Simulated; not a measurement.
# C6H16Ge: single points with varied inputs, part 2 of 2

Gaussian basis; the settings change from run to run.

### 6 r2SCAN0/def2-TZVPP

Options: a point charge of 1.00 e beside it, relativity set to none.

in.yaml

```yaml
crystal:
  periodic: [false, false, false]
  atoms:
    - {symbol: C, position_ang: [-1.500615, 1.678751, 0.167220]}
    - {symbol: C, position_ang: [-0.121185, 1.407454, 0.752428]}
    - {symbol: Ge, position_ang: [0.638616, -0.309300, 0.165954]}
    - {symbol: C, position_ang: [0.838615, -0.320185, -1.789295]}
    - {symbol: C, position_ang: [1.684127, 0.829448, -2.320004]}
    - {symbol: C, position_ang: [-0.521999, -1.787173, 0.742130]}
    - {symbol: C, position_ang: [-0.769691, -1.815180, 2.244170]}
    - {symbol: H, position_ang: [-2.219018, 0.905664, 0.454153]}
    - {symbol: H, position_ang: [-1.476089, 1.706288, -0.925819]}
    - {symbol: H, position_ang: [-1.904226, 2.637234, 0.506016]}
    - {symbol: H, position_ang: [-0.159279, 1.406047, 1.845662]}
    - {symbol: H, position_ang: [0.578651, 2.201015, 0.474759]}
    - {symbol: H, position_ang: [2.035865, -0.483421, 0.816043]}
    - {symbol: H, position_ang: [1.273963, -1.282306, -2.075442]}
    - {symbol: H, position_ang: [-0.163483, -0.295264, -2.229231]}
    - {symbol: H, position_ang: [1.788200, 0.788386, -3.408121]}
    - {symbol: H, position_ang: [2.691531, 0.814629, -1.894941]}
    - {symbol: H, position_ang: [1.243689, 1.799417, -2.073211]}
    - {symbol: H, position_ang: [-0.061595, -2.722642, 0.410402]}
    - {symbol: H, position_ang: [-1.468169, -1.702508, 0.198085]}
    - {symbol: H, position_ang: [-1.262210, -0.901146, 2.587287]}
    - {symbol: H, position_ang: [-1.406972, -2.655291, 2.535023]}
    - {symbol: H, position_ang: [0.166179, -1.906816, 2.802331]}
basis:
  gaussian: {orbitals: def2-TZVPP, point_charges: [{charge: 1.00, position_ang: [5.249, -0.936, 0.016]}]}
hamiltonian: {xc: {name: r2SCAN0}, pseudopotentials: {relativity: none}}
output: {forces: true}
```

Started as:

```console
$ dft run in.yaml --threads 4 --pin off --events-out ev --progress --plain --max-ram 46080MiB --backend cuda --devices 0, --max-vram 37GiB
```

What it wrote, shortened:

```text
Functional definition: r2SCAN0
  name "r2SCAN0"
  cite "Bursch, Neugebauer, Ehlert & Grimme, J. Chem. Phys. 156, 134105 (2022) doi:10.1063/5.0086040"
  cite "Furness, Kaplan, Ning, Perdew & Sun, J. Phys. Chem. Lett. 11, 8208 (2020) doi:10.1021/acs.jpclett.0c02405"
  cite "Furness, Kaplan, Ning, Perdew & Sun, J. Phys. Chem. Lett. 11, 9248 (2020) doi:10.1021/acs.jpclett.0c03077"
  parent r2scan
[...]
2425 factors; their error is unknown
[...]
mean field -62999.50261602 eV, -2315.1890185421 hartree, gradient 6.6e-5 eV, S^2 0.000000; 0 other end points of the search recorded, 0 dependent functions left out
[...]
reference -62999.50262935 eV, -2315.1890190318 hartree; 42, 42 occupied and 416, 416 virtual orbitals, 2425 factors
Total energy: -62999.50262935 eV, -2315.1890190318 hartree
Atom 0 at    -1.500615     1.678751     0.167220 Å, force    -0.152225    -0.062284    -0.117128 eV/Å
[...]
Atom 13 at     1.273963    -1.282306    -2.075442 Å, force    -0.109645     0.111664    -0.031715 eV/Å
Atom 14 at    -0.163483    -0.295264    -2.229231 Å, force     0.199100    -0.005203     0.121751 eV/Å
Atom 15 at     1.788200     0.788386    -3.408121 Å, force     0.007147     0.021040     0.205846 eV/Å
Atom 16 at     2.691531     0.814629    -1.894941 Å, force    -0.035671     0.048489    -0.023641 eV/Å
Atom 17 at     1.243689     1.799417    -2.073211 Å, force     0.124924    -0.185132    -0.031874 eV/Å
Atom 18 at    -0.061595    -2.722642     0.410402 Å, force    -0.110640     0.110096     0.045384 eV/Å
Atom 19 at    -1.468169    -1.702508     0.198085 Å, force     0.202741     0.032509     0.057707 eV/Å
Atom 20 at    -1.262210    -0.901146     2.587287 Å, force     0.085111    -0.169135    -0.067257 eV/Å
Atom 21 at    -1.406972    -2.655291     2.535023 Å, force     0.129764     0.165965    -0.080950 eV/Å
Atom 22 at     0.166179    -1.906816     2.802331 Å, force    -0.155793     0.003731    -0.069578 eV/Å
Dipole moment:    -0.624747     0.089251    -0.076397 e Å
```

Wall time 2.7 s (1 × H100 (card shared with other runs) with 4 threads of AMD EPYC 7R13, shared host); peak host memory 1.1 GiB.

Largest force 0.890 eV/Å, dipole 3.05 D.

### 7 LC-wPBE/def2-SVPD

in.yaml: that of step 6 with these lines changed.

```diff
@@ -27,4 +27,3 @@
 basis:
-  gaussian: {orbitals: def2-TZVPP, point_charges: [{charge: 1.00, position_ang: [5.249, -0.936, 0.016]}]}
-hamiltonian: {xc: {name: r2SCAN0}, pseudopotentials: {relativity: none}}
-output: {forces: true}
+  gaussian: {orbitals: def2-SVPD}
+hamiltonian: {xc: {name: LC-wPBE}}
```

The command is unchanged.

What it wrote, shortened:

```text
Functional definition: LC-wPBE
  name "LC-wPBE"
  cite "Vydrov & Scuseria, J. Chem. Phys. 125, 234109 (2006) doi:10.1063/1.2409292"
  cite "Heyd & Scuseria, J. Chem. Phys. 120, 7274 (2004) doi:10.1063/1.1668634"
  cite "Ernzerhof & Perdew, J. Chem. Phys. 109, 3313 (1998) doi:10.1063/1.476928"
  cite "Perdew, Burke & Ernzerhof, Phys. Rev. Lett. 77, 3865 (1996) doi:10.1103/PhysRevLett.77.3865"
  parent pbe
[...]
2447 factors; their error is unknown
1165 factors; integrals over basis functions are off by at most 4.3e-6 eV
[...]
mean field -62979.72327077 eV, -2314.4621410111 hartree, gradient 2.0e-5 eV, S^2 0.000000; 0 other end points of the search recorded, 0 dependent functions left out
reference -62979.72327078 eV, -2314.4621410115 hartree; 42, 42 occupied and 244, 244 virtual orbitals, 2447 factors
Total energy: -62979.72327078 eV, -2314.4621410115 hartree
```

Wall time 1.9 s (1 × H100 (card shared with other runs) with 4 threads of AMD EPYC 7R13, shared host); peak host memory 0.91 GiB.

### 8 HSE06/x2c-TZVPPall

Options: high accuracy, the search for lower states set to full.

in.yaml: that of step 7 with these lines changed.

```diff
@@ -27,3 +27,5 @@
 basis:
-  gaussian: {orbitals: def2-SVPD}
-hamiltonian: {xc: {name: LC-wPBE}}
+  gaussian: {orbitals: x2c-TZVPPall}
+hamiltonian: {xc: {name: HSE06}}
+accuracy: high
+scf: {lower_state_search: full}
```

Launched as before.

What it wrote, shortened:

```text
Functional definition: HSE06
  name "HSE06"
  cite "Heyd, Scuseria & Ernzerhof, J. Chem. Phys. 118, 8207 (2003) doi:10.1063/1.1564060"
  cite "Krukau, Vydrov, Izmaylov & Scuseria, J. Chem. Phys. 125, 224106 (2006) doi:10.1063/1.2404663"
  cite "Heyd & Scuseria, J. Chem. Phys. 120, 7274 (2004) doi:10.1063/1.1668634"
  cite "Ernzerhof & Perdew, J. Chem. Phys. 109, 3313 (1998) doi:10.1063/1.476928"
  cite "Perdew, Burke & Ernzerhof, Phys. Rev. Lett. 77, 3865 (1996) doi:10.1103/PhysRevLett.77.3865"
  parent pbe
[...]
  # The whole range is PBE's own exchange, as in plane waves. The composition of these papers is wPBEh.
[...]
8353 factors; integrals over basis functions are off by at most 1.2e-7 eV
162 factors; integrals over basis functions are off by at most 1.9e-9 eV
[...]
mean field -63584.47236489 eV, -2336.6862603063 hartree, gradient 6.7e-8 eV, S^2 0.000000; 0 other end points of the search recorded, 0 dependent functions left out
reference -63584.47237033 eV, -2336.6862605062 hartree; 42, 42 occupied and 416, 416 virtual orbitals, 8353 factors
Total energy: -63584.47237033 eV, -2336.6862605062 hartree
Relativity: scalar
```

Wall time 9.5 s (1 × H100 (card shared with other runs) with 4 threads of AMD EPYC 7R13, shared host); peak host memory 2 GiB.

### 9 SVWN5/def2-SVP

in.yaml: that of step 8 with these lines changed.

```diff
@@ -27,5 +27,4 @@
 basis:
-  gaussian: {orbitals: x2c-TZVPPall}
-hamiltonian: {xc: {name: HSE06}}
-accuracy: high
-scf: {lower_state_search: full}
+  gaussian: {orbitals: def2-SVP}
+hamiltonian: {xc: {name: SVWN5}}
+output: {forces: true}
```

Started as:

```console
$ dft run in.yaml --threads 4 --pin off --events-out ev --progress --plain --max-ram 46080MiB --backend cpu
```

What it wrote, shortened:

```text
Functional definition: SVWN5
  name "SVWN5"
  cite "Dirac, Proc. Camb. Phil. Soc. 26, 376 (1930) doi:10.1017/S0305004100016108"
  cite "Slater, Phys. Rev. 81, 385 (1951) doi:10.1103/PhysRev.81.385"
  cite "Vosko, Wilk & Nusair, Can. J. Phys. 58, 1200 (1980) doi:10.1139/p80-159"
[...]
2227 factors; their error is unknown
[...]
mean field -62842.26299187 eV, -2309.4105689356 hartree, gradient 1.4e-5 eV, S^2 0.000000; 0 other end points of the search recorded, 0 dependent functions left out
[...]
reference -62842.26303261 eV, -2309.4105704325 hartree; 42, 42 occupied and 154, 154 virtual orbitals, 2227 factors
Total energy: -62842.26303261 eV, -2309.4105704325 hartree
Atom 0 at    -1.500615     1.678751     0.167220 Å, force     0.793693    -0.177817     0.324159 eV/Å
Atom 1 at    -0.121185     1.407454     0.752428 Å, force    -0.501210    -0.533338    -0.579075 eV/Å
[...]
Atom 13 at     1.273963    -1.282306    -2.075442 Å, force     0.224265    -0.557578    -0.116183 eV/Å
Atom 14 at    -0.163483    -0.295264    -2.229231 Å, force    -0.588441     0.001955    -0.207391 eV/Å
Atom 15 at     1.788200     0.788386    -3.408121 Å, force     0.066171    -0.005370    -0.595699 eV/Å
Atom 16 at     2.691531     0.814629    -1.894941 Å, force     0.563568     0.007660     0.236559 eV/Å
Atom 17 at     1.243689     1.799417    -2.073211 Å, force    -0.244301     0.561316     0.153835 eV/Å
Atom 18 at    -0.061595    -2.722642     0.410402 Å, force     0.281359    -0.495517    -0.222168 eV/Å
Atom 19 at    -1.468169    -1.702508     0.198085 Å, force    -0.516692     0.078663    -0.339976 eV/Å
Atom 20 at    -1.262210    -0.901146     2.587287 Å, force    -0.270736     0.532290     0.202834 eV/Å
Atom 21 at    -1.406972    -2.655291     2.535023 Å, force    -0.349526    -0.453485     0.177586 eV/Å
Atom 22 at     0.166179    -1.906816     2.802331 Å, force     0.516136    -0.042735     0.323672 eV/Å
Dipole moment:    -0.115637     0.007446    -0.057824 e Å
```

Run time: 1.8 s. Hardware: 4 threads of AMD EPYC 7R13, shared host; peak memory 0.35 GiB.

Largest force 0.933 eV/Å, dipole 0.62 D.

### 10 wB97/aug-pcseg-2

This run has the search for lower states set to off.

in.yaml: that of step 9 with these lines changed.

```diff
@@ -27,4 +27,4 @@
 basis:
-  gaussian: {orbitals: def2-SVP}
-hamiltonian: {xc: {name: SVWN5}}
-output: {forces: true}
+  gaussian: {orbitals: aug-pcseg-2}
+hamiltonian: {xc: {name: wB97}}
+scf: {lower_state_search: off}
```

Started as:

```console
$ dft run in.yaml --threads 4 --pin off --events-out ev --progress --plain --max-ram 46080MiB --backend cuda --devices 0, --max-vram 37GiB
```

What it wrote, shortened:

```text
Functional definition: wB97
  name "wB97"
  cite "Chai & Head-Gordon, J. Chem. Phys. 128, 084106 (2008) doi:10.1063/1.2834918"
  cite "Becke, J. Chem. Phys. 107, 8554 (1997) doi:10.1063/1.475007"
[...]
  # The coefficients of nought are those of the uniform gas.
[...]
      + integral(e_c_pw_opposite_spin*poly(b97_u_opposite, 1, cos1, cos2, cos3, cos4))
[...]
2637 factors; their error is unknown
1548 factors; integrals over basis functions are off by at most 1.8e-5 eV
[...]
mean field -63008.79005640 eV, -2315.5303256808 hartree, gradient 1.8e-6 eV, S^2 0.000000; 0 other end points of the search recorded, 0 dependent functions left out
reference -63008.79003136 eV, -2315.5303247606 hartree; 42, 42 occupied and 661, 661 virtual orbitals, 2637 factors
Total energy: -63008.79003136 eV, -2315.5303247606 hartree
Checks for a lower state left out: stability, starts, cluster_reference, orbital_swaps, neighbouring_geometries, increment
```

Run time: 4.1 s. Hardware: 1 × H100 (card shared with other runs) with 4 threads of AMD EPYC 7R13, shared host; peak host memory 1.4 GiB.

### 11 The runs in one table

| level | charge | multiplicity | geometry | functions | energy (eV) | time |
| --- | --- | --- | --- | --- | --- | --- |
| r2SCAN0/x2c-TZVPPall | 0 | 1 | scaled, point charge | 458 | -63592.920 | 2.5 s |
| LC-wPBE/aug-cc-pVTZ | 0 | 1 | relaxed | 703 | -62994.327 | 3.5 s |
| LC-wPBE/def2-TZVPP | -1 | 2 | shaken | 458 | -62987.621 | 18 s |
| B3LYP5/cc-pVTZ | 0 | 1 | relaxed | 447 | -62998.636 | 2.2 s |
| r2SCAN0/def2-TZVPP | 0 | 1 | relaxed, point charge | 458 | -62999.503 | 2.7 s |
| LC-wPBE/def2-SVPD | 0 | 1 | relaxed | 286 | -62979.723 | 1.9 s |
| HSE06/x2c-TZVPPall | 0 | 1 | relaxed | 458 | -63584.472 | 9.5 s |
| SVWN5/def2-SVP | 0 | 1 | relaxed | 196 | -62842.263 | 1.8 s |
| wB97/aug-pcseg-2 | 0 | 1 | relaxed | 703 | -63008.790 | 4.1 s |

### 12 Summary of results

This closing draws on all 2 parts.

```
                                         quantity                     value
                                             runs                         9
                                         quickest     SVWN5/def2-SVP, 1.8 s
                                          slowest  LC-wPBE/def2-TZVPP, 18 s
spread of total energies, same state and geometry                  742.2 eV
```

**Reading.** LC-wPBE/def2-TZVPP took 10 times as long as SVWN5/def2-SVP. The jobs differ in tasks and options as well as level. Total energies at one charge and spin differ by 742 eV between levels, so only differences within one level mean anything. Some of these runs are scalar-relativistic and others not, which shifts the totals of all-electron atoms past neon by several eV an atom and more; core potentials, where a basis has them, take the core out of the total altogether. At the PBE0-D4/def2-TZVP geometry and in the same state, the sound runs without point charges leave forces up to 0.93 eV/Å (SVWN5/def2-SVP).
